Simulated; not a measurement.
Geometry optimisation, DFT PBE, scalar-relativistic, plane waves, PAW.

Input:

```yaml
crystal:
  lattice:
    - [0.0, 3.822, 3.822]
    - [3.822, 0.0, 3.822]
    - [3.822, 3.822, 0.0]
  atoms:
    - { symbol: Mg, position: [0.0, 0.0, 0.0] }
    - { symbol: O, position: [0.25, 0.25, 0.25] }
    - { symbol: Mg, position: [0.0, 0.0, 0.5] }
    - { symbol: O, position: [0.25, 0.25, 0.75] }
    - { symbol: Mg, position: [0.0, 0.5, 0.0] }
    - { symbol: O, position: [0.25, 0.75, 0.25] }
    - { symbol: Mg, position: [0.0, 0.5, 0.5] }
    - { symbol: O, position: [0.25, 0.75, 0.75] }
    - { symbol: Mg, position: [0.5, 0.0, 0.0] }
    - { symbol: O, position: [0.75, 0.25, 0.25] }
    - { symbol: Mg, position: [0.5, 0.0, 0.5] }
    - { symbol: O, position: [0.75, 0.25, 0.75] }
    - { symbol: Mg, position: [0.5, 0.5, 0.0] }
    - { symbol: O, position: [0.75, 0.75, 0.25] }
    - { symbol: Mg, position: [0.5, 0.5, 0.5] }
    - { symbol: O, position: [0.75, 0.75, 0.75] }
    - { symbol: "N", position: [1.12463167, 0.62882948, 0.63581036], spin: 1.0 }
magnetization:
  spin_polarized: true
basis:
  ecutwfc: 420.0
kpoints:
  mp_grid: { grid: [2, 2, 2] }
hamiltonian:
  xc: pbe
  pseudopotentials: { kind: paw, paw: { folder: soft_1 } }
scf:
  occupations: { method: fermi_dirac, width: 0.02 }
  lower_state_search: "off"
relax:
  f_tol: 0.03
  max_steps: 60
  adjacent_minimum: "off"
```

Run as:

```bash
$ dft run input.yaml --threads 2 --pin off --max-ram 5120MiB --backend cpu --events-out ev --progress --plain --runs-dir out
```

**Question.** Where does it end, and by what steps?

**Answer.** The run converged. The force dipped under the threshold on the way, but the program's further checks kept it going. Limits of this set-up: coarse k mesh, a small cell, in which the defect meets its images. After 21 steps the energy has fallen by 9.780 eV; N17 moved furthest, 1.09 Å. Parted: Mg7–N17 (1.72 → 2.92 Å). Joined: Mg1–N17 (3.10 → 2.19 Å), O8–Mg9 (3.31 → 2.36 Å), Mg11–N17 (3.13 → 2.30 Å), Mg13–N17 (3.11 → 2.29 Å).

```csv
step,energy less start (eV),largest force component (eV/Å),accepted
0,0.0000,6.319,yes
1,-3.4507,3.539,yes
2,-6.0527,4.088,yes
3,-6.8211,2.350,yes
4,-7.3782,1.875,yes
5,-8.5793,1.950,yes
6,-8.9910,2.688,yes
7,-9.3349,1.449,yes
8,-9.7015,0.915,yes
9,-9.7588,0.493,yes
10,-9.6830,0.849,no
11,-9.7778,0.104,yes
12,-9.7503,0.427,no
13,-9.7795,0.036,yes
14,-9.7792,0.073,no
15,-9.7798,0.030,yes
16,-9.7796,0.104,no
17,-9.7801,0.032,yes
18,-9.7802,0.040,yes
19,-9.7774,0.222,no
20,-9.7804,0.015,yes
21,-9.7804,0.010,yes
```

```xyz
17
Lattice="0.0000 3.8220 3.8220 3.8220 0.0000 3.8220 3.8220 3.8220 0.0000" Properties=species:S:1:pos:R:3
Mg 0.008 -0.106 -0.108
O 1.842 1.839 1.835
Mg 1.847 1.759 -0.059
O 3.786 3.721 1.866
Mg 1.849 -0.056 1.755
O 3.784 1.866 3.718
Mg 3.767 1.844 1.841
O 6.125 4.285 4.292
Mg -0.107 1.803 1.801
O 1.849 3.767 3.767
Mg 1.804 3.704 1.975
O 3.758 5.652 3.745
Mg 1.805 1.971 3.702
O 3.759 3.747 5.650
Mg 3.700 3.750 3.749
O 5.641 5.708 5.706
N 5.482 7.338 7.331
```

The run took 2.5 min on 2 threads of AMD EPYC 7R13 Processor (Zen 3), with other jobs on the host, peak memory 0.82 GiB.
